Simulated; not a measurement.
Molecular dynamics of MgPPd5

Input:

```yaml
accuracy: low
crystal:
  lattice:
    - [-3.8773612755, -3.8773612755, 0.0]
    - [3.7680843656, -3.7680843656, 0.0]
    - [0.0, 0.0, 7.0292403127]
  atoms:
    - { symbol: Mg, position: [0.05220157, 0.43486168, -0.0136168] }
    - { symbol: P, position: [0.56828073, 0.47598244, 0.44521001] }
    - { symbol: Pd, position: [0.2854426, 0.21869107, 0.28336826] }
    - { symbol: Pd, position: [0.32575474, 0.2272863, 0.71350176] }
    - { symbol: Pd, position: [0.25677166, 0.6927728, 0.25218972] }
    - { symbol: Pd, position: [0.33533458, 0.70389832, 0.69249675] }
    - { symbol: Pd, position: [0.55181683, 0.47959658, -0.0273831] }
    - { symbol: Mg, position: [0.55014563, -0.00768714, 0.03028814] }
    - { symbol: P, position: [0.03845593, 0.01521011, 0.48047062] }
    - { symbol: Pd, position: [0.76479214, 0.73588251, 0.27653454] }
    - { symbol: Pd, position: [0.81929031, 0.7426783, 0.66978925] }
    - { symbol: Pd, position: [0.79167025, 0.22256994, 0.29076913] }
    - { symbol: Pd, position: [0.82587959, 0.26186032, 0.67997836] }
    - { symbol: Pd, position: [0.06869596, -0.01069512, -0.03757377] }
basis:
  ecutwfc: 420.0
kpoints:
  mp_grid: { grid: [2, 2, 2] }
hamiltonian:
  xc: pbe
scf:
  occupations: { method: fermi_dirac, width: 0.05 }
  lower_state_search: "off"
md:
  timestep: 2
  n_steps: 400
  ensemble: nvt_langevin
  temperature: 1950.0
  initial_velocities: maxwell_boltzmann
  seed: 657346
  friction: 0.01
```

Launched with:

```bash
$ dft run input.yaml --threads 2 --pin off --max-ram 5120MiB --backend cpu --events-out ev --progress --plain --runs-dir out
```

It goes on from the last frame of an earlier run, with new velocities.

Output, in part (step lines):

```
md step     0: t =     0.00 fs  T =  1810.7 K  F+E_penalty+E_count = -75092.81122465 eV  E_kin = 3.276741 eV  (9 SCF iters)
md step     1: t =     2.00 fs  T =  1781.6 K  F+E_penalty+E_count = -75092.99284772 eV  E_kin = 3.224057 eV  (9 SCF iters)
md step     2: t =     4.00 fs  T =  1821.2 K  F+E_penalty+E_count = -75093.16099680 eV  E_kin = 3.295730 eV  (9 SCF iters)
md step     3: t =     6.00 fs  T =  1969.6 K  F+E_penalty+E_count = -75093.29824150 eV  E_kin = 3.564305 eV  (8 SCF iters)
md step     4: t =     8.00 fs  T =  2044.3 K  F+E_penalty+E_count = -75093.42095958 eV  E_kin = 3.699446 eV  (8 SCF iters)
md step     5: t =    10.00 fs  T =  2133.7 K  F+E_penalty+E_count = -75093.51541956 eV  E_kin = 3.861210 eV  (7 SCF iters)
md step     6: t =    12.00 fs  T =  2256.3 K  F+E_penalty+E_count = -75093.58258505 eV  E_kin = 4.083124 eV  (6 SCF iters)
md step     7: t =    14.00 fs  T =  2189.9 K  F+E_penalty+E_count = -75093.63258544 eV  E_kin = 3.962922 eV  (6 SCF iters)
[... lines left out ...]
md step   399: t =   798.00 fs  T =  2317.9 K  F+E_penalty+E_count = -75092.06470662 eV  E_kin = 4.194599 eV  (6 SCF iters)
md step   400: t =   800.00 fs  T =  2217.5 K  F+E_penalty+E_count = -75092.05080396 eV  E_kin = 4.012917 eV  (8 SCF iters)
```

The steps, from the saved trajectory:

```
time (fs)  T (K)  potential energy less start (eV)
      0.0   1811                             0.000
     26.0   1660                            -0.322
     52.0   1456                            -1.064
     78.0   1659                            -0.547
    104.0   1765                             0.453
    130.0   1520                            -0.019
    156.0   1999                             0.771
    182.0   2319                            -0.303
    208.0   1005                             1.421
    234.0   2380                            -0.380
    260.0   2155                             0.771
    286.0   1498                             1.335
    312.0   1875                             0.953
    338.0   1928                             0.771
    364.0   1941                             0.708
    390.0   1832                             0.695
    416.0   2284                             0.030
    442.0   1777                             1.010
    468.0   2159                             1.216
    494.0   1985                             1.373
    520.0   1994                             1.032
    546.0   1992                             0.983
    572.0   1975                             1.349
    598.0   2057                             2.023
    624.0   2499                             0.942
    650.0   2799                            -0.117
    676.0   1788                             1.193
    702.0   2182                             0.873
    728.0   2049                             0.662
    754.0   1682                             1.823
    780.0   2453                             0.614
```

The run went to its last step. A run of 0.8 ps of so small a system gives no equilibrium averages. Limits of this set-up: coarse k mesh, low accuracy level.

Mean squared displacements from the first frame to the last, about the centre of mass: Mg 0.23 Å², P 0.33 Å², Pd 0.12 Å².

Last frame:

```xyz
14
Lattice="-3.8774 -3.8774 0.0000 3.7681 -3.7681 0.0000 0.0000 0.0000 7.0292" Properties=species:S:1:pos:R:3
Mg 1.582 -2.602 -0.276
P -0.546 -3.954 2.939
Pd 0.115 -2.232 1.834
Pd -0.137 -2.534 4.636
Pd 1.785 -4.362 1.396
Pd 1.478 -4.555 4.207
Pd -0.458 -4.496 -0.572
Mg -1.944 -2.405 -0.645
P -0.348 -0.023 3.038
Pd -0.377 -6.005 1.435
Pd -0.625 -6.347 4.544
Pd -2.136 -4.072 1.463
Pd -2.377 -4.348 4.505
Pd 0.184 -0.588 -0.417
```

The run took 31 min on 2 threads of Arm Neoverse V1, with other jobs on the host, peak memory 0.82 GiB.
